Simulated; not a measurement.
# KRb2FeF6: one candidate structure, part 2 of 2

Where does KRb2FeF6 go from the start given, structure reported for this formula (Fm-3m, No. 225)?

DFT PBE, scalar-relativistic, plane waves, PAW. Earlier steps stand in the parts before.

### Step 4. The relaxation

The input, input.yaml:

```yaml
crystal:
  lattice:
    - [0.0, 4.5165688764, 4.5165688764]
    - [4.5165688764, 0.0, 4.5165688764]
    - [4.5165688764, 4.5165688764, 0.0]
  atoms:
    - { symbol: K, position: [0.5, 0.5, 0.5] }
    - { symbol: Rb, position: [0.25, 0.25, 0.25] }
    - { symbol: Rb, position: [0.75, 0.75, 0.75] }
    - { symbol: Fe, position: [0.0, 0.0, 0.0], spin: 4.32 }
    - { symbol: F, position: [0.7823406534, 0.2176593466, 0.2176593466] }
    - { symbol: F, position: [0.2176593466, 0.7823406534, 0.2176593466] }
    - { symbol: F, position: [0.2176593466, 0.7823406534, 0.7823406534] }
    - { symbol: F, position: [0.7823406534, 0.2176593466, 0.7823406534] }
    - { symbol: F, position: [0.2176593466, 0.2176593466, 0.7823406534] }
    - { symbol: F, position: [0.7823406534, 0.7823406534, 0.2176593466] }
basis:
  ecutwfc: 420
kpoints:
  mp_grid: { grid: [6, 6, 6] }
hamiltonian:
  xc: pbe
scf:
  occupations: { method: gaussian, width: 0.02 }
output:
  forces: true
  stress: true
  eigenvalues: true
  populations: true
magnetization:
  spin_polarized: true
relax:
  adjacent_minimum: "off"
  f_tol: 0.01
  max_steps: 80
  cell: { stress_tol: 0.05 }
```

The run is started by

```console
$ dft run input.yaml --threads 1 --pin off --max-ram 2560MiB --backend cpu --events-out ev --progress --plain --runs-dir out
```

What it wrote:

```text
Warning: where an SCF of this run starts from atoms to list the orders of its open shells, Fe (site 3, from 0) starts with 4.00 μB on its 3d shell, in the place of the 4.32 μB that the deck gives it: its open shells can hold no more by Hund's first rule. To start from spheres of the given moment, type scf.initial_density.shell_occupations: []
Warning: RAYON_NUM_THREADS=1 ignored (pool sized by the plan → 1); use --threads N
[... 11 set-up lines as earlier in the session ...]
Crystal: 10 atoms, lattice volume = 184.271 Å³
Basis set: ecut = 420 eV, 3647 PW (Γ), exchange–correlation on 90×90×90 points (8 copies of the dense FFT grid, shifted against one another)
Bands: 55, of which v1, the nominal top of the filled ones, is band 43 counted from 1 (42 counted from 0)
[... 1 set-up line as earlier in the session ...]
Space group: Fm-3m (ITA 225), of the structure as read, at distance tolerance 5.7e-5 Å
Magnetic group: BNS 225.116 (UNI 1618), of the structure as read, at distance tolerance 5.7e-5 Å
k-points: 16 of 216
[... 10 set-up lines as earlier in the session ...]
Starting moments: Σ|m| = 4.32 μB on 1 of 10 sites
[... 2 set-up lines as earlier in the session ...]
SCF iter   1: F=—  HF=-17423.561699 eV  |F-HF|=—  |Δ(HF+E_count)|=         —  Δρ=9.68e-2 (↑8.31e-2 ↓9.68e-2)  dr2=4.98e1  dr2_m=5.27e-1  M=4.908 μB ∫|m|=4.908 μB  β_m=0.30  ethr=3.10e-3  ⟨swp⟩=8.4  Hψ=7835  notcnv=0  defer=13
Mixer restart at iter 1: flushing history
preconditioner: auto → Resta (q_TF=auto, 2.398 Å⁻¹)  ε∞=4.1  [insulator: Δε(μ)=0.024 eV  Ē_g=13.015 eV  σ=0.020 eV  W_gap=0.55  n_scr=50 (ndim 8)  ℏωp=23.0 eV  f_vac=0.011  D(μ)=5.64/eV (n_scr^D=50)  ε∞_Penn≈4.1]
spin=Collinear: Resta preconditioning applied to the charge; magnetization (m = ρ↑ − ρ↓) channel mixes plain (no charge-response kernel on spin).
SCF iter   2: F=—  HF=-17414.389923 eV  |F-HF|=—  |Δ(HF+E_count)|=    9.17e0  Δρ=2.96e-2 (↑2.84e-2 ↓2.96e-2)  dr2=5.24e0  dr2_m=7.56e-1  M=5.000 μB ∫|m|=5.008 μB  β_m=0.33  ethr=3.10e-3  ⟨swp⟩=4.0  Hψ=4551  notcnv=0  defer=173
SCF iter   3: F=—  HF=-17413.249017 eV  |F-HF|=—  |Δ(HF+E_count)|=    1.14e0  Δρ=1.97e-2 (↑1.87e-2 ↓1.97e-2)  dr2=2.12e0  dr2_m=3.88e-1  M=5.000 μB ∫|m|=5.018 μB  β_m=0.63  ethr=3.10e-3  ⟨swp⟩=2.7  Hψ=3376  notcnv=0  defer=173
SCF iter   4: F=—  HF=-17412.648345 eV  |F-HF|=—  |Δ(HF+E_count)|=   6.01e-1  Δρ=7.20e-3 (↑4.39e-3 ↓7.20e-3)  dr2=2.51e-1  dr2_m=5.96e-3  M=5.000 μB ∫|m|=5.047 μB  β_m=0.65  ethr=2.50e-3  ⟨swp⟩=3.2  Hψ=3624  notcnv=0  defer=183
SCF iter   5: F=—  HF=-17412.613416 eV  |F-HF|=—  |Δ(HF+E_count)|=         —  Δρ=2.26e-3 (↑2.26e-3 ↓2.07e-3)  dr2=2.84e-2  dr2_m=2.85e-4  M=5.000 μB ∫|m|=5.047 μB  β_m=0.65  ethr=2.96e-4  ⟨swp⟩=3.3  Hψ=3510  notcnv=0  defer=183
Mixer restart at iter 5: flushing history
SCF iter   6: F=—  HF=-17412.614869 eV  |F-HF|=—  |Δ(HF+E_count)|=   1.45e-3  Δρ=1.12e-3 (↑9.61e-4 ↓1.12e-3)  dr2=6.52e-3  dr2_m=1.00e-4  M=5.000 μB ∫|m|=5.047 μB  β_m=0.77  ethr=3.34e-5  ⟨swp⟩=2.4  Hψ=2926  notcnv=0  defer=185
SCF iter   7: F=—  HF=-17412.618395 eV  |F-HF|=—  |Δ(HF+E_count)|=   3.53e-3  Δρ=7.05e-4 (↑7.05e-4 ↓5.85e-4)  dr2=1.87e-3  dr2_m=8.78e-5  M=5.000 μB ∫|m|=5.048 μB  β_m=0.78  ethr=7.67e-6  ⟨swp⟩=2.2  Hψ=2642  notcnv=0  defer=185
SCF iter   8: F=—  HF=-17412.618971 eV  |F-HF|=—  |Δ(HF+E_count)|=   5.76e-4  Δρ=1.80e-4 (↑1.12e-4 ↓1.80e-4)  dr2=1.45e-4  dr2_m=1.05e-5  M=5.000 μB ∫|m|=5.049 μB  β_m=0.88  ethr=2.20e-6  ⟨swp⟩=2.2  Hψ=3100  notcnv=0  defer=185
SCF iter   9: F=—  HF=-17412.619044 eV  |F-HF|=—  |Δ(HF+E_count)|=   7.37e-5  Δρ=1.32e-4 (↑5.83e-5 ↓1.32e-4)  dr2=4.83e-5  dr2_m=3.45e-6  M=5.000 μB ∫|m|=5.049 μB  β_m=0.92  ethr=1.70e-7  ⟨swp⟩=2.0  Hψ=2610  notcnv=0  defer=185
SCF iter  10: F=—  HF=-17412.619070 eV  |F-HF|=—  |Δ(HF+E_count)|=   2.52e-5  Δρ=4.19e-5 (↑3.48e-5 ↓4.19e-5)  dr2=4.58e-6  dr2_m=1.47e-6  M=5.000 μB ∫|m|=5.049 μB  β_m=0.93  ethr=5.68e-8  ⟨swp⟩=2.0  Hψ=3200  notcnv=0  defer=185
SCF iter  11: F=—  HF=-17412.619070 eV  |F-HF|=—  |Δ(HF+E_count)|=   1.80e-7  Δρ=6.92e-6 (↑4.87e-6 ↓6.92e-6)  dr2=3.46e-7  dr2_m=1.07e-8  M=5.000 μB ∫|m|=5.049 μB  β_m=0.97  ethr=5.39e-9  ⟨swp⟩=2.2  Hψ=3104  notcnv=0  defer=185
SCF iter  12: F=—  HF=-17412.619070 eV  |F-HF|=—  |Δ(HF+E_count)|=   3.64e-7  Δρ=5.78e-6 (↑1.82e-6 ↓5.78e-6)  dr2=1.22e-7  dr2_m=8.59e-9  M=5.000 μB ∫|m|=5.049 μB  β_m=0.98  ethr=4.07e-10  ⟨swp⟩=2.0  Hψ=2704  notcnv=0  defer=185
SCF iter  13: F=-17412.619070 eV  HF=-17412.619070 eV  |F-HF|=2.67e-9  |Δ(HF+E_count)|=   4.45e-9  Δρ=1.14e-6 (↑6.50e-7 ↓1.14e-6)  dr2=6.00e-9  dr2_m=1.74e-10  M=5.000 μB ∫|m|=5.049 μB  ethr=1.18e-10  ⟨swp⟩=13.1  Hψ=8339  notcnv=0
SCF 1 converged in 13 iterations: F = -17412.619070 eV  dr2 = 6.00e-9
relax step   1: F+E_penalty+E_count = -17412.61907008 eV  Δ(F+E_penalty+E_count) = +0.000e0 eV  max|allowed force component| = 1.996e-3 eV/Å  Δτ_max = 0.0000 Å  P = +0.073 GPa  Ω = 184.271 Å³  (13 SCF iters, dr2 threshold 1.00e-7 eV, accepted)
Crystal: 10 atoms, lattice volume = 184.616 Å³
Basis set: ecut = 420 eV, 3695 PW (Γ), exchange–correlation on 90×90×90 points (8 copies of the dense FFT grid, shifted against one another)
Initial density: handed on by an earlier stage of this run
Starting moments: Σ|m| = 4.32 μB on 1 of 10 sites; this step starts from the density that it was given
Initial wavefunctions: those handed on with the density
iter 1 solved again at ethr=6.16e-8 eV; its pass at ethr=3.10e-3 eV (dr2=5.24e-5 eV) is discarded
SCF iter   1: F=—  HF=-17412.618135 eV  |F-HF|=—  |Δ(HF+E_count)|=         —  Δρ=1.15e-4 (↑8.57e-5 ↓1.15e-4)  dr2=5.21e-5  dr2_m=2.08e-6  M=5.000 μB ∫|m|=5.049 μB  β_m=0.65  ethr=6.16e-8  ⟨swp⟩=2.0  Hψ=6832  notcnv=0
preconditioner: auto → Resta (q_TF=auto, 2.397 Å⁻¹)  ε∞=3.3  [insulator: Δε(μ)=1.660 eV  Ē_g=15.543 eV  σ=0.020 eV  W_gap=1.00  n_scr=50 (ndim 8)  ℏωp=23.7 eV  f_vac=0.139  D(μ)=0.00/eV (n_scr^D=0)  ε∞_Penn≈3.3]
spin=Collinear: Resta preconditioning applied to the charge; magnetization (m = ρ↑ − ρ↓) channel mixes plain (no charge-response kernel on spin).
SCF iter   2: F=—  HF=-17412.618287 eV  |F-HF|=—  |Δ(HF+E_count)|=   1.53e-4  Δρ=5.30e-5 (↑5.30e-5 ↓4.98e-5)  dr2=8.02e-6  dr2_m=3.25e-7  M=5.000 μB ∫|m|=5.049 μB  β_m=0.49  ethr=6.13e-8  ⟨swp⟩=2.0  Hψ=2722  notcnv=0
SCF iter   3: F=—  HF=-17412.618286 eV  |F-HF|=—  |Δ(HF+E_count)|=   1.18e-6  Δρ=2.33e-5 (↑1.98e-5 ↓2.33e-5)  dr2=2.35e-6  dr2_m=9.55e-8  M=5.000 μB ∫|m|=5.049 μB  β_m=0.64  ethr=9.44e-9  ⟨swp⟩=2.0  Hψ=2384  notcnv=0
SCF iter   4: F=—  HF=-17412.618286 eV  |F-HF|=—  |Δ(HF+E_count)|=   3.94e-7  Δρ=6.06e-6 (↑6.06e-6 ↓5.03e-6)  dr2=2.08e-7  dr2_m=2.25e-9  M=5.000 μB ∫|m|=5.049 μB  β_m=0.79  ethr=2.76e-9  ⟨swp⟩=2.4  Hψ=2855  notcnv=0
SCF iter   5: F=—  HF=-17412.618286 eV  |F-HF|=—  |Δ(HF+E_count)|=   7.62e-8  Δρ=2.08e-6 (↑2.08e-6 ↓1.25e-6)  dr2=1.18e-8  dr2_m=8.02e-10  M=5.000 μB ∫|m|=5.049 μB  β_m=0.77  ethr=2.45e-10  ⟨swp⟩=2.1  Hψ=3006  notcnv=0
SCF iter   6: F=-17412.618286 eV  HF=-17412.618286 eV  |F-HF|=3.02e-10  |Δ(HF+E_count)|=   1.22e-9  Δρ=6.73e-7 (↑5.61e-7 ↓6.73e-7)  dr2=1.81e-9  dr2_m=9.82e-11  M=5.000 μB ∫|m|=5.049 μB  ethr=1.39e-11  ⟨swp⟩=2.1  Hψ=5194  notcnv=0
SCF 2 converged in 6 iterations: F = -17412.618286 eV  dr2 = 1.81e-9
relax step   2: F+E_penalty+E_count = -17412.61828565 eV  Δ(F+E_penalty+E_count) = +7.844e-4 eV  max|allowed force component| = 5.300e-3 eV/Å  Δτ_max = 0.0010 Å  P = +0.006 GPa  Ω = 184.616 Å³  energy of the carried Pulay correction = -8.479e-4 eV  (6 SCF iters, dr2 threshold 1.31e-8 eV, accepted)
Initial wavefunctions: pseudopotential atomic-orbital guess (no wavefunctions were taken with the density)
iter 1 solved again at ethr=8.61e-8 eV; its pass at ethr=3.10e-3 eV (dr2=7.32e-5 eV) is discarded
SCF iter   1: F=—  HF=-17412.618719 eV  |F-HF|=—  |Δ(HF+E_count)|=         —  Δρ=5.05e-5 (↑5.05e-5 ↓2.54e-5)  dr2=4.35e-7  dr2_m=3.30e-7  M=5.000 μB ∫|m|=5.049 μB  β_m=0.65  ethr=8.61e-8  ⟨swp⟩=4.6  Hψ=12977  notcnv=0
preconditioner: auto → Resta (q_TF=auto, 2.397 Å⁻¹)  ε∞=3.3  [insulator: Δε(μ)=1.660 eV  Ē_g=15.542 eV  σ=0.020 eV  W_gap=1.00  n_scr=50 (ndim 8)  ℏωp=23.7 eV  f_vac=0.139  D(μ)=0.00/eV (n_scr^D=0)  ε∞_Penn≈3.3]
spin=Collinear: Resta preconditioning applied to the charge; magnetization (m = ρ↑ − ρ↓) channel mixes plain (no charge-response kernel on spin).
SCF iter   2: F=—  HF=-17412.619306 eV  |F-HF|=—  |Δ(HF+E_count)|=   5.87e-4  Δρ=1.84e-5 (↑1.84e-5 ↓9.94e-6)  dr2=1.77e-7  dr2_m=4.05e-8  M=5.000 μB ∫|m|=5.049 μB  β_m=0.51  ethr=5.12e-10  ⟨swp⟩=2.2  Hψ=3096  notcnv=0
SCF iter   3: F=—  HF=-17412.619351 eV  |F-HF|=—  |Δ(HF+E_count)|=   4.54e-5  Δρ=9.43e-6 (↑9.43e-6 ↓4.74e-6)  dr2=1.46e-8  dr2_m=1.13e-8  M=5.000 μB ∫|m|=5.049 μB  β_m=0.62  ethr=2.08e-10  ⟨swp⟩=2.1  Hψ=2866  notcnv=0
SCF iter   4: F=—  HF=-17412.619366 eV  |F-HF|=—  |Δ(HF+E_count)|=   1.47e-5  Δρ=3.95e-6 (↑3.95e-6 ↓2.00e-6)  dr2=3.10e-9  dr2_m=2.01e-9  M=5.000 μB ∫|m|=5.049 μB  β_m=0.81  ethr=1.71e-11  ⟨swp⟩=2.0  Hψ=2750  notcnv=0
SCF iter   5: F=—  HF=-17412.619367 eV  |F-HF|=—  |Δ(HF+E_count)|=   1.27e-6  Δρ=8.82e-7 (↑8.82e-7 ↓4.48e-7)  dr2=2.83e-10  dr2_m=1.15e-10  M=5.000 μB ∫|m|=5.049 μB  β_m=0.68  ethr=3.65e-12  ⟨swp⟩=2.0  Hψ=3104  notcnv=0
SCF iter   6: F=—  HF=-17412.619367 eV  |F-HF|=—  |Δ(HF+E_count)|=   1.39e-7  Δρ=1.32e-7 (↑1.32e-7 ↓9.58e-8)  dr2=2.31e-11  dr2_m=6.24e-12  M=5.000 μB ∫|m|=5.049 μB  β_m=0.84  ethr=1.00e-12  ⟨swp⟩=2.0  Hψ=2793  notcnv=0
SCF iter   7: F=-17412.619367 eV  HF=-17412.619367 eV  |F-HF|=1.09e-11  |Δ(HF+E_count)|=   2.43e-9  Δρ=4.01e-8 (↑1.87e-8 ↓4.01e-8)  dr2=5.17e-12  dr2_m=4.20e-13  M=5.000 μB ∫|m|=5.049 μB  ethr=1.00e-12  ⟨swp⟩=3.2  Hψ=5692  notcnv=0
SCF 3 converged in 7 iterations: F = -17412.619367 eV  dr2 = 5.17e-12
relax step   3: F+E_penalty+E_count = -17412.61936731 eV  Δ(F+E_penalty+E_count) = -1.082e-3 eV  max|allowed force component| = 5.278e-3 eV/Å  Δτ_max = 0.0000 Å  P = +0.016 GPa  Ω = 184.616 Å³  stress off target by 1.60e-2 GPa  SCF on the basis re-selected at this cell (its energy is not comparable with the rows above)  (7 SCF iters)
basis re-selected at this cell: Δ(F+E_penalty+E_count) = -1.082e-3 eV, ΔP = +0.010 GPa vs the last step (what re-selecting the basis moved, of the pressure what is left beyond the Pulay correction that the steps carried, after the strain that the cell walked since its last selection, with what the two solves' SCF thresholds leave and, on support functions, any second-order correction that the steps lacked; it is no measure of the basis error at this ecutwfc). This SCF's stress stands 1.60e-2 GPa from its target on what of the cell is left free (relax.cell.stress_tol is 5.00e-2 GPa) and its largest allowed force component is 5.28e-3 eV/Å (relax.f_tol is 1.00e-2 eV/Å): within both
SCF converged after 7 iterations
Magnetization: 5.0000 μB (45.0000 up, 40.0000 down)
Absolute magnetization: 5.0488 μB (∫|ρ↑−ρ↓|, with the PAW one-centre terms)
Spin contamination: 0.0031 ħ² per cell (⟨S²⟩ above its minimum at these occupations)
Per-site moments (μB) at R_I (Å): [(0.007105201416180927, 1.053101186594234), (0.0005446863634112798, 1.323762308826573), (0.0005446863634115618, 1.3237623088265724), (3.9261709720520304, 0.8111473112294035), (0.11270210434597025, 0.8111473112294039), (0.11270210434597006, 0.8111473112294036), (0.11270210434597032, 0.8111473112294039), (0.11270210434597007, 0.8111473112294039), (0.11270210434597043, 0.8111473112294035), (0.11270210434597014, 0.8111473112294039)]
Free energy (F): -17412.619367 eV
Harris-Foulkes:  -17412.619367 eV  (|F-HF|=1.09e-11)
Internal energy: -17412.619367 eV  (E = F + TS)
E sigma→0 (E₀):  -17412.619367 eV
Fermi energy:    4.079758 eV
--- Per-component energies (eV) ---
  E_band       = -917.530174
  E_kinetic    = 2211.388514
  E_local      = -9746.109610  (includes V_loc(G=0)·N_el)
  E_nonlocal   = 1025.608175
  E_hartree    = 3794.266745
  E_xc         = -991.845898
  E_vxc        = -1202.192368  (∫ρ·V_xc dr)
  E_paw        = -8586.572436  (= ΣΔE_a)
  E_vpaw       = -794.771940  (= ΣTr[D̂ρ^β])
  E_aug_tail   = 0.013677  (compensation charges beyond the density's cutoff)
  E_ewald      = -5119.368535
  E_smearing   = -0.000000  (= −TS)
  E_closure    = 0.000000  (closes the sum)
  Σ components = -17412.619367   (vs F -17412.619367, Δ=0.00e0)
--- Forces (eV/Å), atoms counted from 1 ---
  atom   1  K      0.00000000    -0.00000000     0.00000000
  atom   2  Rb     0.00000000     0.00000000     0.00000000
  atom   3  Rb    -0.00000000    -0.00000000    -0.00000000
  atom   4  Fe     0.00000000     0.00000000     0.00000000
  atom   5  F      0.00527768     0.00000000     0.00000000
  atom   6  F      0.00000000     0.00527768     0.00000000
  atom   7  F     -0.00527768    -0.00000000    -0.00000000
  atom   8  F     -0.00000000    -0.00527768    -0.00000000
  atom   9  F     -0.00000000     0.00000000     0.00527768
  atom  10  F      0.00000000    -0.00000000    -0.00527768
  max |Σ_I F_I| component: 5.96e-18 eV/Å
--- Stress (GPa, compression-positive) ---
        0.015967      -0.000000      -0.000000
       -0.000000       0.015967       0.000000
       -0.000000      -0.000000       0.015967
  P = ⅓ Tr σ = 0.0160 GPa (0.160 kbar)
--- Band table (eV; the first three rows and the last of 32) ---
  k-point 0 ↑: bands = ["-86.9755", "-52.9431", "-52.9431", "-52.9431", "-24.0526", "-21.5965", "-21.5694", "-18.3373", "-18.0162", "-18.0162", "-18.0162", "-17.9563", "-17.9563", "-7.6184", "-7.6184", "-7.6184", "-5.7947", "-5.7947", "-5.7947", "-5.6392", "-5.6392", "-5.6392", "-1.8823", "-1.8823", "-1.6057", "-1.1609", "-1.1609", "-1.1609", "-0.2589", "-0.2589", "-0.2589", "0.8918", "0.8918", "0.8918", "1.0133", "1.0133", "1.0133", "1.3505", "1.3505", "1.3505", "1.3957", "1.3957", "1.3957", "3.1314", "3.1314", "7.7795", "10.5384", "10.5384", "11.1284", "11.1284", "11.1284", "11.9379", "11.9379", "11.9379", "13.3723"]
  k-point 1 ↑: bands = ["-86.9754", "-52.9431", "-52.9431", "-52.9431", "-24.0525", "-21.5942", "-21.5707", "-18.3453", "-18.0129", "-18.0129", "-18.0113", "-17.9599", "-17.9599", "-7.6212", "-7.6190", "-7.6190", "-5.7793", "-5.7793", "-5.7630", "-5.6445", "-5.6445", "-5.6371", "-1.8559", "-1.8559", "-1.5439", "-1.1816", "-1.1616", "-1.1616", "-0.3217", "-0.2874", "-0.2874", "0.8551", "0.8551", "0.9069", "0.9112", "0.9879", "0.9879", "1.3250", "1.3250", "1.3343", "1.3914", "1.4133", "1.4133", "3.1623", "3.1623", "8.0641", "10.6882", "10.6882", "11.0671", "11.2665", "11.2665", "11.8034", "11.9221", "11.9221", "13.1790"]
  k-point 2 ↑: bands = ["-86.9754", "-52.9431", "-52.9431", "-52.9431", "-24.0521", "-21.5883", "-21.5746", "-18.3607", "-18.0046", "-18.0046", "-18.0021", "-17.9688", "-17.9688", "-7.6270", "-7.6200", "-7.6200", "-5.7407", "-5.7407", "-5.6967", "-5.6627", "-5.6627", "-5.6337", "-1.7998", "-1.7998", "-1.4032", "-1.2207", "-1.1635", "-1.1635", "-0.4668", "-0.3497", "-0.3497", "0.7173", "0.7823", "0.7823", "0.9410", "0.9490", "0.9490", "1.2711", "1.2711", "1.2973", "1.3772", "1.4418", "1.4418", "3.2213", "3.2213", "8.8070", "10.6735", "11.0880", "11.0880", "11.5875", "11.5875", "11.6222", "11.8405", "11.8405", "12.8930"]
  k-point 15 ↓: bands = ["-81.9297", "-48.0224", "-48.0223", "-48.0223", "-24.0424", "-21.5819", "-21.5774", "-18.1432", "-17.8037", "-17.8006", "-17.7915", "-17.7423", "-17.7350", "-7.6077", "-7.5999", "-7.5948", "-5.7300", "-5.7026", "-5.7021", "-5.6484", "-5.6134", "-5.5961", "-1.0801", "-0.5532", "-0.3907", "-0.2235", "-0.1165", "-0.0724", "-0.0138", "0.0073", "0.0346", "0.9514", "0.9900", "0.9903", "1.0137", "1.0787", "1.0922", "1.2942", "1.3687", "1.4730", "4.9324", "4.9742", "4.9931", "6.2486", "6.3668", "10.1618", "10.6109", "10.9783", "11.0561", "11.4141", "11.9632", "12.0015", "12.2397", "12.5028", "12.7492"]
--- Relaxed structure (2 steps of the walk, 2 accepted, 1 SCFs on fresh bases) ---
  F+E_penalty+E_count = -17412.61936731 eV   max|allowed force component| = 5.278e-3 eV/Å   (the final SCF, on the basis selected at the relaxed cell)
  cell:  # Å, volume = 184.6161 Å³
    - [6.687675793175461e-35, 4.519390297754273, 4.519390297754273]
    - [4.519390297754273, 2.2292252643918207e-35, 4.519390297754273]
    - [4.519390297754273, 4.519390297754273, 6.369215041119488e-35]
  atoms:
    - { symbol: K, position: [0.5, 0.5, 0.5] }
    - { symbol: Rb, position: [0.25, 0.25, 0.25] }
    - { symbol: Rb, position: [0.7499999999999999, 0.7499999999999999, 0.7499999999999999] }
    - { symbol: Fe, position: [1.2002497937656714e-21, -1.2002497937656718e-21, -1.2002497937656703e-21] }
    - { symbol: F, position: [0.7824465697098981, 0.21755343029010182, 0.21755343029010188] }
    - { symbol: F, position: [0.21755343029010182, 0.7824465697098981, 0.21755343029010188] }
    - { symbol: F, position: [0.21755343029010188, 0.7824465697098981, 0.7824465697098981] }
    - { symbol: F, position: [0.7824465697098981, 0.21755343029010188, 0.7824465697098981] }
    - { symbol: F, position: [0.21755343029010182, 0.21755343029010182, 0.7824465697098981] }
    - { symbol: F, position: [0.7824465697098981, 0.7824465697098981, 0.21755343029010188] }
--- Löwdin populations: 10 sites ---
  site symbol       q [e]    m [muB]
     0      K      8.1761     0.0056
     1     Rb      8.1276     0.0016
     2     Rb      8.1276     0.0016
     3     Fe     14.2765     4.0837
     4      F      7.6605     0.1464
     5      F      7.6605     0.1464
     6      F      7.6605     0.1464
     7      F      7.6605     0.1464
     8      F      7.6605     0.1464
     9      F      7.6605     0.1464
  spilling = 0.003875 (of n_electrons = 85.000000)
```

It took 2.3 min on 1 thread of AMD EPYC, shared host; peak memory 0.71 GiB.

The steps of the relaxation:

| step | energy from step 1 (eV/cell) | largest force component (eV/Å) | pressure (GPa) | volume (Å³) |
| --- | --- | --- | --- | --- |
| 1 | 0.0000 | 0.0020 | 0.07 | 184.27 |
| 2 | 0.0008 | 0.0053 | 0.01 | 184.62 |
| 3 | -0.0003 | 0.0053 | 0.02 | 184.62 |

Step 1 is the start. Step 3 repeats the geometry before it on a plane-wave basis chosen anew for that cell, so its energy need not be comparable with the rows above.

Lengths and angles in the start's conventional setting:

|  | before | after | change |
| --- | --- | --- | --- |
| a (Å) | 9.033 | 9.039 | +0.1 % |
| b (Å) | 9.033 | 9.039 | +0.1 % |
| c (Å) | 9.033 | 9.039 | +0.1 % |
| volume (Å³/atom) | 18.43 | 18.46 | +0.2 % |
| shortest distance (Å) | 1.966 | 1.966 | 0.0 % |
| space group (0.01 Å) | Fm-3m | Fm-3m | same |

Forces and stress were held to the start's 48 operations: a distortion of lower symmetry was not tested.

Per atom:

```csv
atom,moment in the atom's sphere (μB),Löwdin electrons
K1,0.01,8.18
Rb2,0.00,8.13
Rb3,0.00,8.13
Fe4,3.93,14.28
F5,0.11,7.66
F6,0.11,7.66
F7,0.11,7.66
F8,0.11,7.66
F9,0.11,7.66
F10,0.11,7.66
```

The Löwdin counts miss 0.33 of the 85 electrons, which the atomic orbitals do not span, so they are no charges.

### Step 5. Results

The summary covers parts 1 to 2. Changes of volume or cell count from the first structure of part 1.

Formation energies count from the elements, computed with the same settings in runs not shown here.

| quantity | value |
| --- | --- |
| cell (conventional) | a = 9.039 Å, b = 9.039 Å, c = 9.039 Å, α = 90.00°, β = 90.00°, γ = 90.00° |
| space group | Fm-3m (No. 225) |
| volume | 18.46 Å³/atom |
| gap on the mesh | 1.66 eV |
| formation energy from the elements | -2.609 eV/atom |
| largest moment | 3.93 μB |

**Reading.** The space group stayed Fm-3m, and from the first guess the volume went from 17.44 to 18.46 Å³/atom. With -2.61 eV/atom it lies under the elements, which doesn't yet make it stable against other compounds of them.

These are semilocal Kohn-Sham gaps, which aren't the measured quantity. Such gaps usually fall short of the measured ones.
